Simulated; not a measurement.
# TiSi: what a guessed cell relaxes into, part 2 of 2

The task: take a trial cell of TiSi to zero force and stress.

DFT PBE, scalar-relativistic, plane waves, PAW. The steps go on from the part before.

## Step 4: Full relaxation

Input file input.yaml:

```yaml
crystal:
  lattice:
    - [1.81617796, -2.11762404, 0.0]
    - [1.81617796, 2.11762404, 0.0]
    - [0.0, 0.0, 3.8039341]
  atoms:
    - { symbol: Ti, position: [0.5, 0.5, 0.0] }
    - { symbol: Si, position: [0.0, 0.0, 0.5] }
basis:
  ecutwfc: 420
kpoints:
  mp_grid: { grid: [20, 20, 14] }
hamiltonian:
  xc: pbe
scf:
  occupations: { method: gaussian, width: 0.1 }
output:
  forces: true
  stress: true
  eigenvalues: true
  write_density: true
  write_potential: true
  elf: true
  volumetric_format: npy
relax:
  adjacent_minimum: "off"
  f_tol: 0.01
  max_steps: 80
  cell: { stress_tol: 0.05 }
```

Launch:

```bash
$ dft run input.yaml --threads 1 --pin off --max-ram 2560MiB --backend cpu --events-out ev --progress --plain --runs-dir out
```

Output:

```text
Warning: RAYON_NUM_THREADS=1 ignored (pool sized by the plan → 1); use --threads N
Engine: dft, x86_64-unknown-linux-gnu
Pseudopotentials: kind: paw
Pseudopotential: Ti, paw, valence charge 12, recommended cutoff 420 eV (normal), Ti.paw
Pseudopotential: Si, paw, valence charge 4, recommended cutoff 420 eV (normal), Si.paw
Functional definition: PBE
  parameter kappa = 0.804
  parameter beta = 0.06672455060314922
  exchange = pbe_x(kappa = kappa, mu = beta*pi^2/3)
  correlation = pbe_c(beta = beta)
Crystal: 2 atoms, lattice volume = 29.260 Å³
Basis set: ecut = 420 eV, 573 PW (Γ), exchange–correlation on 40×40×54 points (8 copies of the dense FFT grid, shifted against one another)
Bands: 12, of which v1, the nominal top of the filled ones, is band 8 counted from 1 (7 counted from 0)
Symmetry: 8 space group operations
Space group: Cmmm (ITA 65), of the structure as read, at distance tolerance 3.1e-5 Å
k-points: 888 of 5600
Non-local potential: Ti, projectors of the file, l = 0: 3, l = 1: 2, l = 2: 3, l = 3: 1
Non-local potential: Si, projectors of the file, l = 0: 2, l = 1: 2, l = 2: 2
PAW form: soft (Blöchl's): semilocal exchange-correlation on the pseudo side does not see the compensation charge
PAW one-centre angular grid: Ti, 590 points (default); XC on 64 Gauss nodes
PAW one-centre angular grid: Si, 110 points (default); XC on 64 Gauss nodes
Initial density: superposition of atomic densities (neutral atoms: chi_scale 0, normalization atom), corrected by the library's trained network
Initial wavefunctions: pseudopotential atomic-orbital guess
Functional: x = pbe(κ = 0.804, μ = 0.2195149727645171), c = pbe(β = 0.06672455060314922)
SCF iter   1: F=—  HF=-3136.543502 eV  |F-HF|=—  |Δ(HF+E_count)|=         —  Δρ=4.06e-3  dr2=3.38e-3  ethr=1.77e-3  ⟨swp⟩=5.0  Hψ=56702  notcnv=0
preconditioner: auto → none  [metal: Δε(μ)=0.003 eV  Ē_g=6.204 eV  σ=0.100 eV  W_gap=0.01  n_scr=6 (ndim 8)  ℏωp=19.4 eV  f_vac=0.000  D(μ)=1.25/eV (n_scr^D=6)  sad-step TF]
SCF iter   2: F=—  HF=-3136.542829 eV  |F-HF|=—  |Δ(HF+E_count)|=   6.73e-4  Δρ=2.25e-3  dr2=1.27e-3  ethr=2.11e-5  ⟨swp⟩=1.1  Hψ=18143  notcnv=0
SCF iter   3: F=—  HF=-3136.542704 eV  |F-HF|=—  |Δ(HF+E_count)|=   1.25e-4  Δρ=2.61e-4  dr2=3.64e-5  ethr=7.93e-6  ⟨swp⟩=2.2  Hψ=13947  notcnv=0
SCF iter   4: F=—  HF=-3136.542651 eV  |F-HF|=—  |Δ(HF+E_count)|=   5.29e-5  Δρ=6.73e-5  dr2=1.04e-6  ethr=2.27e-7  ⟨swp⟩=2.0  Hψ=14034  notcnv=0
iter 5 did not close the SCF: its close was put off for the readings that it lacked (scf_convergence_deferred on its scf_iter line)
SCF iter   5: F=-3136.542651 eV  HF=-3136.542651 eV  |F-HF|=3.64e-8  |Δ(HF+E_count)|=   1.07e-7  Δρ=1.58e-5  dr2=6.16e-8  ethr=6.53e-9  ⟨swp⟩=2.3  Hψ=15710  notcnv=0
SCF iter   6: F=-3136.542651 eV  HF=-3136.542651 eV  |F-HF|=2.32e-11  |Δ(HF+E_count)|=  7.08e-10  Δρ=2.50e-6  dr2=1.34e-9  ethr=3.85e-10  ⟨swp⟩=5.2  Hψ=54588  notcnv=0
SCF 1 converged in 6 iterations: F = -3136.542651 eV  dr2 = 1.34e-9
relax step   1: F+E_penalty+E_count = -3136.54265105 eV  Δ(F+E_penalty+E_count) = +0.000e0 eV  max|allowed force component| = 6.311e-30 eV/Å  Δτ_max = 0.0000 Å  P = +0.020 GPa  Ω = 29.260 Å³  (6 SCF iters, dr2 threshold 1.00e-7 eV, accepted)
Crystal: 2 atoms, lattice volume = 29.238 Å³
Basis set: ecut = 420 eV, 577 PW (Γ), exchange–correlation on 40×40×54 points (8 copies of the dense FFT grid, shifted against one another)
Initial density: handed on by an earlier stage of this run
Initial wavefunctions: those handed on with the density
iter 1 solved again at ethr=4.62e-7 eV; its pass at ethr=3.10e-3 eV (dr2=7.40e-5 eV) is discarded
SCF iter   1: F=—  HF=-3136.543094 eV  |F-HF|=—  |Δ(HF+E_count)|=         —  Δρ=5.33e-4  dr2=8.46e-5  ethr=4.62e-7  ⟨swp⟩=2.0  Hψ=67436  notcnv=0
preconditioner: auto → none  [metal: Δε(μ)=0.001 eV  Ē_g=6.189 eV  σ=0.100 eV  W_gap=0.01  n_scr=6 (ndim 8)  ℏωp=19.4 eV  f_vac=0.000  D(μ)=1.22/eV (n_scr^D=6)]
SCF iter   2: F=—  HF=-3136.543037 eV  |F-HF|=—  |Δ(HF+E_count)|=   5.71e-5  Δρ=2.16e-4  dr2=6.86e-6  ethr=4.62e-7  ⟨swp⟩=1.9  Hψ=12881  notcnv=0
SCF iter   3: F=—  HF=-3136.543037 eV  |F-HF|=—  |Δ(HF+E_count)|=   1.33e-8  Δρ=5.78e-5  dr2=3.84e-7  ethr=4.29e-8  ⟨swp⟩=1.6  Hψ=12203  notcnv=0
iter 4 did not close the SCF: its close was put off for the readings that it lacked (scf_convergence_deferred on its scf_iter line)
SCF iter   4: F=-3136.543037 eV  HF=-3136.543037 eV  |F-HF|=9.37e-10  |Δ(HF+E_count)|=   8.97e-8  Δρ=9.19e-6  dr2=1.02e-8  ethr=2.40e-9  ⟨swp⟩=2.3  Hψ=14294  notcnv=0
iter 5 did not close the SCF: its close was put off for the readings that it lacked (scf_convergence_deferred on its scf_iter line)
SCF iter   5: F=-3136.543037 eV  HF=-3136.543037 eV  |F-HF|=1.46e-11  |Δ(HF+E_count)|=   2.59e-9  Δρ=1.53e-6  dr2=2.90e-10  ethr=6.39e-11  ⟨swp⟩=2.6  Hψ=16646  notcnv=0
SCF iter   6: F=-3136.543037 eV  HF=-3136.543037 eV  |F-HF|=1.36e-12  |Δ(HF+E_count)|=  5.41e-11  Δρ=1.14e-7  dr2=3.06e-12  ethr=1.81e-12  ⟨swp⟩=3.3  Hψ=44613  notcnv=0
the search or the solves at the SCF's close seem to have found levels that the self-consistency loop had missed (the run counts 1). By its estimate they hold under 1e-12 electrons; where the run keeps them, the occupations were computed again with them
SCF 2 converged in 6 iterations: F = -3136.543037 eV  dr2 = 3.06e-12
relax step   2: F+E_penalty+E_count = -3136.54303688 eV  Δ(F+E_penalty+E_count) = -3.858e-4 eV  max|allowed force component| = 9.861e-32 eV/Å  Δτ_max = 0.0000 Å  P = +0.006 GPa  Ω = 29.238 Å³  energy of the carried Pulay correction = +4.558e-6 eV  (6 SCF iters, dr2 threshold 2.00e-7 eV, accepted)
Crystal: 2 atoms, lattice volume = 29.187 Å³
iter 1 solved again at ethr=9.91e-7 eV; its pass at ethr=3.10e-3 eV (dr2=1.59e-4 eV) is discarded
SCF iter   1: F=—  HF=-3136.543332 eV  |F-HF|=—  |Δ(HF+E_count)|=         —  Δρ=8.17e-4  dr2=1.81e-4  ethr=9.91e-7  ⟨swp⟩=2.0  Hψ=68803  notcnv=0
preconditioner: auto → none  [metal: Δε(μ)=0.003 eV  Ē_g=6.201 eV  σ=0.100 eV  W_gap=0.02  n_scr=6 (ndim 8)  ℏωp=19.4 eV  f_vac=0.000  D(μ)=1.16/eV (n_scr^D=6)]
SCF iter   2: F=—  HF=-3136.543262 eV  |F-HF|=—  |Δ(HF+E_count)|=   6.94e-5  Δρ=3.43e-4  dr2=1.65e-5  ethr=9.91e-7  ⟨swp⟩=1.8  Hψ=12528  notcnv=0
SCF iter   3: F=—  HF=-3136.543263 eV  |F-HF|=—  |Δ(HF+E_count)|=   4.48e-7  Δρ=8.51e-5  dr2=8.60e-7  ethr=1.03e-7  ⟨swp⟩=1.6  Hψ=12242  notcnv=0
iter 4 did not close the SCF: its close was put off for the readings that it lacked (scf_convergence_deferred on its scf_iter line)
SCF iter   4: F=-3136.543263 eV  HF=-3136.543263 eV  |F-HF|=1.57e-9  |Δ(HF+E_count)|=   1.98e-7  Δρ=1.35e-5  dr2=2.28e-8  ethr=5.37e-9  ⟨swp⟩=2.5  Hψ=14713  notcnv=0
iter 5 did not close the SCF: its close was put off for the readings that it lacked (scf_convergence_deferred on its scf_iter line)
SCF iter   5: F=-3136.543263 eV  HF=-3136.543263 eV  |F-HF|=3.18e-11  |Δ(HF+E_count)|=   5.34e-9  Δρ=2.28e-6  dr2=6.45e-10  ethr=1.43e-10  ⟨swp⟩=2.7  Hψ=16678  notcnv=0
SCF iter   6: F=-3136.543263 eV  HF=-3136.543263 eV  |F-HF|=3.18e-12  |Δ(HF+E_count)|=  1.23e-10  Δρ=1.77e-7  dr2=6.95e-12  ethr=4.03e-12  ⟨swp⟩=3.6  Hψ=47079  notcnv=0
SCF 3 converged in 6 iterations: F = -3136.543263 eV  dr2 = 6.95e-12
relax step   3: F+E_penalty+E_count = -3136.54326291 eV  Δ(F+E_penalty+E_count) = -2.260e-4 eV  max|allowed force component| = 7.593e-30 eV/Å  Δτ_max = 0.0000 Å  P = +0.086 GPa  Ω = 29.187 Å³  energy of the carried Pulay correction = +1.506e-5 eV  (6 SCF iters, dr2 threshold 2.00e-7 eV, accepted)
Crystal: 2 atoms, lattice volume = 29.257 Å³
iter 1 solved again at ethr=3.38e-8 eV; its pass at ethr=3.10e-3 eV (dr2=5.41e-6 eV) is discarded
SCF iter   1: F=—  HF=-3136.543258 eV  |F-HF|=—  |Δ(HF+E_count)|=         —  Δρ=9.27e-5  dr2=4.55e-6  ethr=3.38e-8  ⟨swp⟩=2.1  Hψ=66869  notcnv=0
preconditioner: auto → none  [metal: Δε(μ)=0.007 eV  Ē_g=6.192 eV  σ=0.100 eV  W_gap=0.04  n_scr=6 (ndim 8)  ℏωp=19.4 eV  f_vac=0.000  D(μ)=1.17/eV (n_scr^D=6)]
SCF iter   2: F=—  HF=-3136.543215 eV  |F-HF|=—  |Δ(HF+E_count)|=   4.31e-5  Δρ=3.45e-5  dr2=2.13e-7  ethr=2.84e-8  ⟨swp⟩=2.0  Hψ=13586  notcnv=0
iter 3 did not close the SCF: its close was put off for the readings that it lacked (scf_convergence_deferred on its scf_iter line)
SCF iter   3: F=-3136.543215 eV  HF=-3136.543215 eV  |F-HF|=9.19e-10  |Δ(HF+E_count)|=   4.25e-8  Δρ=1.01e-5  dr2=1.53e-8  ethr=1.33e-9  ⟨swp⟩=2.5  Hψ=13665  notcnv=0
iter 4 did not close the SCF: its close was put off for the readings that it lacked (scf_convergence_deferred on its scf_iter line)
SCF iter   4: F=-3136.543215 eV  HF=-3136.543215 eV  |F-HF|=1.23e-10  |Δ(HF+E_count)|=   3.01e-9  Δρ=1.20e-6  dr2=2.37e-10  ethr=9.55e-11  ⟨swp⟩=2.0  Hψ=14227  notcnv=0
iter 5 did not close the SCF: its close was put off for the readings that it lacked (scf_convergence_deferred on its scf_iter line)
SCF iter   5: F=-3136.543215 eV  HF=-3136.543215 eV  |F-HF|=1.82e-12  |Δ(HF+E_count)|=  1.68e-10  Δρ=1.73e-7  dr2=2.86e-12  ethr=1.48e-12  ⟨swp⟩=2.0  Hψ=14381  notcnv=0
SCF iter   6: F=-3136.543215 eV  HF=-3136.543215 eV  |F-HF|=2.73e-12  |Δ(HF+E_count)|=  2.73e-12  Δρ=3.35e-8  dr2=2.01e-13  ethr=1.00e-12  ⟨swp⟩=3.2  Hψ=39348  notcnv=0
SCF 4 converged in 6 iterations: F = -3136.543215 eV  dr2 = 2.01e-13
relax step   4: F+E_penalty+E_count = -3136.54321519 eV  Δ(F+E_penalty+E_count) = +4.772e-5 eV  max|allowed force component| = 6.409e-30 eV/Å  Δτ_max = 0.0000 Å  P = -0.245 GPa  Ω = 29.257 Å³  energy of the carried Pulay correction = +3.444e-6 eV  (6 SCF iters, rejected (line search))
Crystal: 2 atoms, lattice volume = 29.206 Å³
iter 1 solved again at ethr=1.16e-8 eV; its pass at ethr=3.10e-3 eV (dr2=1.86e-6 eV) is discarded
SCF iter   1: F=—  HF=-3136.543307 eV  |F-HF|=—  |Δ(HF+E_count)|=         —  Δρ=6.79e-5  dr2=1.63e-6  ethr=1.16e-8  ⟨swp⟩=2.0  Hψ=66972  notcnv=0
preconditioner: auto → none  [metal: Δε(μ)=0.006 eV  Ē_g=6.201 eV  σ=0.100 eV  W_gap=0.03  n_scr=6 (ndim 8)  ℏωp=19.4 eV  f_vac=0.000  D(μ)=1.17/eV (n_scr^D=6)]
SCF iter   2: F=—  HF=-3136.543265 eV  |F-HF|=—  |Δ(HF+E_count)|=   4.21e-5  Δρ=2.94e-5  dr2=1.46e-7  ethr=1.02e-8  ⟨swp⟩=2.1  Hψ=13512  notcnv=0
SCF iter   3: F=—  HF=-3136.543265 eV  |F-HF|=—  |Δ(HF+E_count)|=   3.08e-8  Δρ=6.58e-6  dr2=5.51e-9  ethr=9.14e-10  ⟨swp⟩=2.7  Hψ=13911  notcnv=0
SCF iter   4: F=—  HF=-3136.543265 eV  |F-HF|=—  |Δ(HF+E_count)|=   1.18e-9  Δρ=1.06e-6  dr2=1.37e-10  ethr=3.44e-11  ⟨swp⟩=2.0  Hψ=14265  notcnv=0
iter 5 did not close the SCF: its close was put off for the readings that it lacked (scf_convergence_deferred on its scf_iter line)
SCF iter   5: F=-3136.543265 eV  HF=-3136.543265 eV  |F-HF|=9.09e-13  |Δ(HF+E_count)|=  1.16e-10  Δρ=1.25e-7  dr2=1.75e-12  ethr=1.00e-12  ⟨swp⟩=2.2  Hψ=14444  notcnv=0
SCF iter   6: F=-3136.543265 eV  HF=-3136.543265 eV  |F-HF|=9.09e-13  |Δ(HF+E_count)|=  1.36e-12  Δρ=1.38e-8  dr2=2.64e-14  ethr=1.00e-12  ⟨swp⟩=3.0  Hψ=39015  notcnv=0
SCF 5 converged in 6 iterations: F = -3136.543265 eV  dr2 = 2.64e-14
relax step   5: F+E_penalty+E_count = -3136.54326494 eV  Δ(F+E_penalty+E_count) = -2.035e-6 eV  max|allowed force component| = 0.000e0 eV/Å  Δτ_max = 0.0000 Å  P = -0.000 GPa  Ω = 29.206 Å³  energy of the carried Pulay correction = +1.173e-5 eV  (6 SCF iters, accepted)
Initial wavefunctions: pseudopotential atomic-orbital guess (no wavefunctions were taken with the density)
iter 1 solved again at ethr=2.96e-8 eV; its pass at ethr=3.10e-3 eV (dr2=4.74e-6 eV) is discarded
SCF iter   1: F=—  HF=-3136.543291 eV  |F-HF|=—  |Δ(HF+E_count)|=         —  Δρ=9.33e-5  dr2=5.58e-8  ethr=2.96e-8  ⟨swp⟩=2.9  Hψ=85089  notcnv=0
SCF iter   2: F=—  HF=-3136.543254 eV  |F-HF|=—  |Δ(HF+E_count)|=   3.73e-5  Δρ=4.66e-5  dr2=1.43e-8  ethr=3.48e-10  ⟨swp⟩=2.0  Hψ=14215  notcnv=0
SCF iter   3: F=—  HF=-3136.543255 eV  |F-HF|=—  |Δ(HF+E_count)|=   1.41e-6  Δρ=3.51e-6  dr2=2.16e-9  ethr=8.95e-11  ⟨swp⟩=2.1  Hψ=13131  notcnv=0
SCF iter   4: F=—  HF=-3136.543255 eV  |F-HF|=—  |Δ(HF+E_count)|=   5.67e-9  Δρ=5.28e-7  dr2=1.26e-10  ethr=1.35e-11  ⟨swp⟩=2.1  Hψ=13301  notcnv=0
iter 5 did not close the SCF: its close was put off for the readings that it lacked (scf_convergence_deferred on its scf_iter line)
SCF iter   5: F=-3136.543255 eV  HF=-3136.543255 eV  |F-HF|=8.19e-12  |Δ(HF+E_count)|=  8.19e-12  Δρ=1.89e-7  dr2=1.40e-11  ethr=1.00e-12  ⟨swp⟩=1.4  Hψ=11240  notcnv=0
SCF iter   6: F=-3136.543255 eV  HF=-3136.543255 eV  |F-HF|=0.00e0  |Δ(HF+E_count)|=  9.09e-13  Δρ=2.22e-8  dr2=3.94e-14  ethr=1.00e-12  ⟨swp⟩=4.0  Hψ=38016  notcnv=0
SCF 6 converged in 6 iterations: F = -3136.543255 eV  dr2 = 3.94e-14
relax step   6: F+E_penalty+E_count = -3136.54325502 eV  Δ(F+E_penalty+E_count) = +9.927e-6 eV  max|allowed force component| = 0.000e0 eV/Å  Δτ_max = 0.0000 Å  P = -0.000 GPa  Ω = 29.206 Å³  stress off target by 1.54e-3 GPa  SCF on the basis re-selected at this cell (its energy is not comparable with the rows above)  (6 SCF iters)
basis re-selected at this cell: Δ(F+E_penalty+E_count) = +9.927e-6 eV, ΔP = +0.000 GPa vs the last step (what re-selecting the basis moved, of the pressure what is left beyond the Pulay correction that the steps carried, after the strain that the cell walked since its last selection, with what the two solves' SCF thresholds leave and, on support functions, any second-order correction that the steps lacked; it is no measure of the basis error at this ecutwfc). This SCF's stress stands 1.54e-3 GPa from its target on what of the cell is left free (relax.cell.stress_tol is 5.00e-2 GPa) and its largest allowed force component is 0.00e0 eV/Å (relax.f_tol is 1.00e-2 eV/Å): within both
SCF converged after 6 iterations
Free energy (F): -3136.543255 eV
Harris-Foulkes:  -3136.543255 eV  (|F-HF|=0.00e0)
Internal energy: -3136.537416 eV  (E = F + TS)
E sigma→0 (E₀):  -3136.540335 eV
Entropy (-TS):   -0.005839 eV (-2.920 meV/atom)
Fermi energy:    13.425553 eV
--- Per-component energies (eV) ---
  E_band       = -127.927063
  E_kinetic    = 316.796298
  E_local      = -958.968564  (includes V_loc(G=0)·N_el)
  E_nonlocal   = 33.855572
  E_hartree    = 413.023425
  E_xc         = -154.730604
  E_vxc        = -171.531102  (∫ρ·V_xc dr)
  E_paw        = -1560.779571  (= ΣΔE_a)
  E_vpaw       = -174.126262  (= ΣTr[D̂ρ^β])
  E_aug_tail   = 0.000142  (compensation charges beyond the density's cutoff)
  E_ewald      = -1225.734115
  E_smearing   = -0.005839  (= −TS)
  E_closure    = -0.000000  (closes the sum)
  Σ components = -3136.543255   (vs F -3136.543255, Δ=0.00e0)
--- Forces (eV/Å), atoms counted from 1 ---
  atom   1  Ti     0.00000000     0.00000000     0.00000000
  atom   2  Si     0.00000000     0.00000000     0.00000000
  max |Σ_I F_I| component: 0.00e0 eV/Å
--- Stress (GPa, compression-positive) ---
        0.001450       0.000000       0.000000
        0.000000      -0.001543       0.000000
        0.000000       0.000000       0.000030
  P = ⅓ Tr σ = -0.0000 GPa (-0.000 kbar)
--- Band table (eV; the first three rows and the last of 888) ---
  k-point 0: bands = ["-43.2642", "-19.6817", "-19.2586", "-19.1572", "1.6506", "10.9883", "11.6600", "12.2439", "15.1125", "15.7402", "16.3986", "18.6333"]
  k-point 1: bands = ["-43.2641", "-19.6837", "-19.2585", "-19.1571", "1.6988", "10.4958", "12.0689", "12.2573", "15.0381", "15.6982", "16.4021", "18.7760"]
  k-point 2: bands = ["-43.2639", "-19.6895", "-19.2583", "-19.1569", "1.8398", "9.7293", "12.2955", "12.6025", "14.8515", "15.5879", "16.4118", "19.1649"]
  k-point 887: bands = ["-43.1236", "-19.7166", "-19.6484", "-19.5703", "8.6029", "9.5943", "9.9755", "10.3379", "15.5565", "15.9819", "16.0955", "17.4703"]
--- Relaxed structure (5 steps of the walk, 4 accepted, 1 SCFs on fresh bases) ---
  F+E_penalty+E_count = -3136.54325502 eV   max|allowed force component| = 0.000e0 eV/Å   (the final SCF, on the basis selected at the relaxed cell)
  cell:  # Å, volume = 29.2062 Å³
    - [1.8229879941862666, -2.0994611396995597, 0.0]
    - [1.8229879941862666, 2.0994611396995597, 0.0]
    - [0.0, 0.0, 3.8155210930201076]
  atoms:
    - { symbol: Ti, position: [0.5, 0.5, 0.0] }
    - { symbol: Si, position: [-6.472352251330521e-39, -6.472352251330521e-39, 0.5] }
```

Wall time 3.2 min (1 thread of AMD EPYC (Zen 3), shared host); peak memory 0.65 GiB.

Step by step:

| step | energy from step 1 (eV/cell) | largest force component (eV/Å) | pressure (GPa) | volume (Å³) |
| --- | --- | --- | --- | --- |
| 1 | 0.0000 | 0.0000 | 0.02 | 29.26 |
| 2 | -0.0004 | 0.0000 | 0.01 | 29.24 |
| 3 | -0.0006 | 0.0000 | 0.09 | 29.19 |
| 4 | -0.0006 | 0.0000 | -0.24 | 29.26 |
| 5 | -0.0006 | 0.0000 | 0.00 | 29.21 |
| 6 | -0.0006 | 0.0000 | 0.00 | 29.21 |

Step 1 is the start. Step 6 repeats the geometry before it on a plane-wave basis chosen anew for that cell, so its energy need not be comparable with the rows above. Step 4 was tried and not accepted.

Lengths and angles in the start's conventional setting:

|  | before | after | change |
| --- | --- | --- | --- |
| a (Å) | 3.632 | 3.646 | +0.4 % |
| b (Å) | 4.235 | 4.199 | -0.9 % |
| c (Å) | 3.804 | 3.816 | +0.3 % |
| volume (Å³/atom) | 14.63 | 14.60 | -0.2 % |
| shortest distance (Å) | 2.630 | 2.639 | +0.3 % |
| space group (0.01 Å) | Cmmm | Cmmm | same |

The run keeps the 8 symmetry operations of the start, so it could not have lowered the symmetry.

The maps below are laid out on this run's own conventional cell (a, b, c = 3.646, 4.199, 3.816 Å).

Density in a lattice plane of the grid's cell (edges 3.65 and 3.82 Å, at 0.000 of the third edge), which holds Ti and Si.

Ten even steps from '0' (0.05 e/Å³) to '9' (10.23 e/Å³):
```
0000000247898742000000
0000000135676531000000
0000000012333210000000
0000000000111000000000
0000000000000000000000
0000000000000000000000
0000000000000000000000
0000000000000000000000
0000000000000000000000
0000000000000000000000
0000000000000000000000
0000000000000000000000
0000000000000000000000
0000000000000000000000
0000000000000000000000
0000000000111000000000
0000000012333210000000
0000000135676531000000
0000000247898742000000
0000000257999752000000
```
Columns run along the first of these edges and rows up along the second, over one cell in 22 and 20 even steps from the bottom left corner. Atoms in the plane (fractional): Ti at (0.50, 0.00), Si at (0.00, 0.50).

ELF in the same plane.

Ten even steps from '0' (0.00) to '9' (0.82):
```
4432112565202565211234
6643112467656764211346
8875311357888753113578
9987531124565421135789
9999753211121112357999
9999876321111123678999
6678887642212246788876
3446788754323457887644
4434688765434567886434
7534678765434567876435
4434688765434567886434
3446788754323457887644
6678887642212246788876
9999876321111123678999
9999753211121112357999
9987531124565421135789
8875311357888753113578
6643112467656764211346
4432112565202565211234
4321013564000465310123
```
Columns run along the first of these edges and rows up along the second, over one cell in 22 and 20 even steps from the bottom left corner. Atoms in the plane (fractional): Ti at (0.50, 0.00), Si at (0.00, 0.50).

Both are smooth fields of the valence electrons: close to the nuclei they are not physical.

Maxima of ELF outside the ion cores: 0.82 beside Si, off the lines to its neighbours, 1.0 Å from Si.

## Step 5: Results

This closing draws on all 2 parts.

| quantity | value |
| --- | --- |
| symmetry at the end (tolerance 0.05 Å) | space group Cmmm (No. 65) |
| conventional cell | a = 3.646 Å, b = 4.199 Å, c = 3.816 Å, α = 90.00°, β = 90.00°, γ = 90.00° |
| volume | 14.60 Å³/atom |
| energy over the elements | -0.53 eV/atom |
| gap on the mesh | none (metal) |

**Reading.** The space group Cmmm (No. 65) is kept, at nearly the size of the first guess. It lies below the elements, which doesn't yet make it stable: competing phases were not computed in this session. No finished test with a distortion of lower symmetry is shown, so the end may be a saddle point. Other magnetic orders were not searched.
